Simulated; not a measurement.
# C₂H₇ClSi: one molecule under many settings, part 2 of 2

Gaussian basis; the settings change from run to run. The steps go on from the part before.

### Step 9. B2GP-PLYP/6-31G

Set apart from the defaults: charge +1, multiplicity 2, density fitting with def2-universal-jkfit, high accuracy.

Input file in.yaml:

```yaml
crystal:
  periodic: [false, false, false]
  atoms:
    - {symbol: C, position_ang: [-0.717208, 1.222864, -0.073708]}
    - {symbol: C, position_ang: [-0.232180, -0.107123, -0.609561]}
    - {symbol: Si, position_ang: [0.993321, -0.999550, 0.519265]}
    - {symbol: Cl, position_ang: [-1.623185, -1.226795, -0.850556]}
    - {symbol: H, position_ang: [-1.447492, 1.676083, -0.747464]}
    - {symbol: H, position_ang: [-1.184348, 1.107097, 0.906413]}
    - {symbol: H, position_ang: [0.127912, 1.909999, 0.028979]}
    - {symbol: H, position_ang: [0.205086, 0.019346, -1.602426]}
    - {symbol: H, position_ang: [0.343367, -1.246163, 1.830807]}
    - {symbol: H, position_ang: [2.187638, -0.131480, 0.717249]}
    - {symbol: H, position_ang: [1.412489, -2.281179, -0.098298]}
basis:
  gaussian: {orbitals: 6-31G, fitting: {mean_field: def2-universal-jkfit}}
total_charge: 1
magnetization: {spin_polarized: true, initial_magnetization: 1}
hamiltonian: {xc: {name: B2GP-PLYP}}
accuracy: high
output: {forces: true}
```

Command:

```sh
> dft run in.yaml --threads 4 --pin off --events-out ev --progress --plain --max-ram 10444MiB
```

The log of the run, cut to the lines that bear on the results:

```text
Functional definition: B2GP-PLYP
  name "B2GP-PLYP"
  cite "Karton, Tarnopolsky, Lamère, Schatz & Martin, J. Phys. Chem. A 112, 12868 (2008) doi:10.1021/jp801805p"
  cite "Becke, Phys. Rev. A 38, 3098 (1988) doi:10.1103/PhysRevA.38.3098"
  cite "Lee, Yang & Parr, Phys. Rev. B 37, 785 (1988) doi:10.1103/PhysRevB.37.785"
[...]
532 factors; integrals over basis functions are off by at most 7.6e-2 eV
[...]
mean field -22555.47043372 eV, -828.8982497921 hartree, gradient 7.2e-8 eV, S^2 0.755319; 4 other end points of the search recorded, 0 dependent functions left out
12 core orbitals not correlated: weight in the atoms' cores, before any rotation towards them, 1.000 or more for the frozen orbitals, at most 0.000 for the correlated occupied ones
reference -22555.47045254 eV, -828.8982504838 hartree; 13, 12 occupied and 33, 34 virtual orbitals, 532 factors
[...]
Atom 1 at    -0.232180    -0.107123    -0.609561 Å, force    -2.582755     2.255691    -2.440111 eV/Å
Atom 2 at     0.993321    -0.999550     0.519265 Å, force     2.457071    -2.067530     2.335337 eV/Å
Atom 3 at    -1.623185    -1.226795    -0.850556 Å, force    -0.136751    -0.622913     0.023321 eV/Å
Atom 4 at    -1.447492     1.676083    -0.747464 Å, force    -0.011001    -0.043226    -0.152624 eV/Å
Atom 5 at    -1.184348     1.107097     0.906413 Å, force    -0.093746     0.164071     0.055276 eV/Å
Atom 6 at     0.127912     1.909999     0.028979 Å, force    -0.030167    -0.023638    -0.037363 eV/Å
Atom 7 at     0.205086     0.019346    -1.602426 Å, force     0.654830    -0.441127    -0.033224 eV/Å
Atom 8 at     0.343367    -1.246163     1.830807 Å, force    -0.312342     0.111573    -0.075977 eV/Å
Atom 9 at     2.187638    -0.131480     0.717249 Å, force    -0.179426     0.496150    -0.365307 eV/Å
Atom 10 at     1.412489    -2.281179    -0.098298 Å, force    -0.193349    -0.005352    -0.255973 eV/Å
Dipole moment:     0.182348     0.268243    -0.101280 e Å
```

It took 11 s on 4 threads of Arm Neoverse V1, shared host.

Largest force 4.209 eV/Å, ⟨S²⟩ 0.755.

### Step 10. SPW92/def2-SVPD

Options: unrestricted orbitals, atoms shaken by 0.15 Å, relativity set to scalar.

Input file in.yaml:

```yaml
crystal:
  periodic: [false, false, false]
  atoms:
    - {symbol: C, position_ang: [-0.844350, 1.430859, -0.181531]}
    - {symbol: C, position_ang: [-0.326822, -0.103564, -0.618951]}
    - {symbol: Si, position_ang: [1.015929, -0.946854, 0.601042]}
    - {symbol: Cl, position_ang: [-1.669642, -1.108610, -0.681055]}
    - {symbol: H, position_ang: [-1.173653, 1.533202, -0.633663]}
    - {symbol: H, position_ang: [-1.350017, 1.174172, 0.943627]}
    - {symbol: H, position_ang: [0.013551, 1.887299, -0.107453]}
    - {symbol: H, position_ang: [-0.187166, 0.127771, -1.513636]}
    - {symbol: H, position_ang: [0.321256, -1.298474, 1.742258]}
    - {symbol: H, position_ang: [2.153563, -0.470089, 0.786726]}
    - {symbol: H, position_ang: [1.542985, -2.247005, -0.105970]}
basis:
  gaussian: {orbitals: def2-SVPD}
magnetization: {spin_polarized: true, initial_magnetization: 0}
hamiltonian: {xc: {name: SPW92}, pseudopotentials: {relativity: scalar}}
output: {forces: true}
```

Launched as before.

The log of the run, cut to the lines that bear on the results:

```text
Functional definition: SPW92
  name "SPW92"
  cite "Dirac, Proc. Camb. Phil. Soc. 26, 376 (1930) doi:10.1017/S0305004100016108"
  cite "Slater, Phys. Rev. 81, 385 (1951) doi:10.1103/PhysRev.81.385"
  cite "Perdew & Wang, Phys. Rev. B 45, 13244 (1992) doi:10.1103/PhysRevB.45.13244"
[...]
1290 factors; their error is unknown
[...]
mean field -22517.00001274 eV, -827.4844878976 hartree, gradient 2.7e-5 eV, S^2 0.000000; 0 other end points of the search recorded, 0 dependent functions left out
[...]
reference -22517.00006541 eV, -827.4844898330 hartree; 25, 25 occupied and 122, 122 virtual orbitals, 1290 factors
Total energy: -22517.00006541 eV, -827.4844898330 hartree
Relativity: scalar
Atom 0 at    -0.844350     1.430859    -0.181531 Å, force    59.199995   -27.105567    88.592280 eV/Å
Atom 1 at    -0.326822    -0.103564    -0.618951 Å, force    -0.091348     1.461131     9.772959 eV/Å
Atom 2 at     1.015929    -0.946854     0.601042 Å, force    -5.714691    -3.174958    -5.074666 eV/Å
Atom 3 at    -1.669642    -1.108610    -0.681055 Å, force    -2.227443    -1.911951     0.162717 eV/Å
Atom 4 at    -1.173653     1.533202    -0.633663 Å, force   -64.199996    20.687176   -85.837493 eV/Å
Atom 5 at    -1.350017     1.174172     0.943627 Å, force     1.046011     1.397568    -3.276872 eV/Å
Atom 6 at     0.013551     1.887299    -0.107453 Å, force     4.639852     3.314748     0.700724 eV/Å
Atom 7 at    -0.187166     0.127771    -1.513636 Å, force     2.687676     1.572096    -8.907066 eV/Å
Atom 8 at     0.321256    -1.298474     1.742258 Å, force    -1.340187    -0.522640     2.194492 eV/Å
Atom 9 at     2.153563    -0.470089     0.786726 Å, force     6.725813     3.771214     1.344437 eV/Å
Atom 10 at     1.542985    -2.247005    -0.105970 Å, force    -0.725682     0.511182     0.328489 eV/Å
Dipole moment:     0.237493     0.307354     0.055850 e Å
```

Wall time 1.6 s (4 threads of Arm Neoverse V1, shared host).

Largest force 109.945 eV/Å, dipole 1.88 D, ⟨S²⟩ 0.000.

### Step 11. The runs in one table

```tsv
level	charge	multiplicity	geometry	functions	energy (eV)	time
wB97M-V/aug-cc-pVTZ	0	3	scaled	353	-22624.312	2 min
PBE0/STO-3G	0	1	relaxed	35	-22368.834	0.5 s
LC-wPBE/def2-mTZVP	0	3	shaken	103	-22575.813	6 s
wB97X/aug-cc-pVDZ	0	1	relaxed	163	-22588.062	11 s
B97/def2-SVP	0	1	shaken	99	-22575.976	21 s
B97/x2c-TZVPPall	1	2	scaled	244	-22630.059	17 s
B97M-V/def2-TZVPD	0	1	shaken	226	-22583.105	12 s
B2GP-PLYP/6-31G	1	2	relaxed	58	-22558.748	11 s
SPW92/def2-SVPD	0	1	shaken	147	-22517.000	1.6 s
```

### Step 12. Results

This closing draws on all 2 parts.

| quantity | value |
| --- | --- |
| runs | 9 |
| quickest | PBE0/STO-3G, 0.5 s |
| slowest | wB97M-V/aug-cc-pVTZ, 2 min |
| spread of total energies, same state and geometry | 219.2 eV |

In words: wB97M-V/aug-cc-pVTZ took 242 times as long as PBE0/STO-3G. The jobs differ in tasks and options as well as level. Total energies at one charge and spin differ by 219 eV between levels, so only differences within one level mean anything. Some of these runs are scalar-relativistic and others not, which shifts the totals of all-electron atoms past neon by several eV an atom and more; core potentials, where a basis has them, take the core out of the total altogether. At the PBE0-D4/def2-TZVP geometry and in the same state, the sound runs without point charges leave forces up to 1.50 eV/Å (PBE0/STO-3G), against 109.9 eV/Å where the atoms were moved.
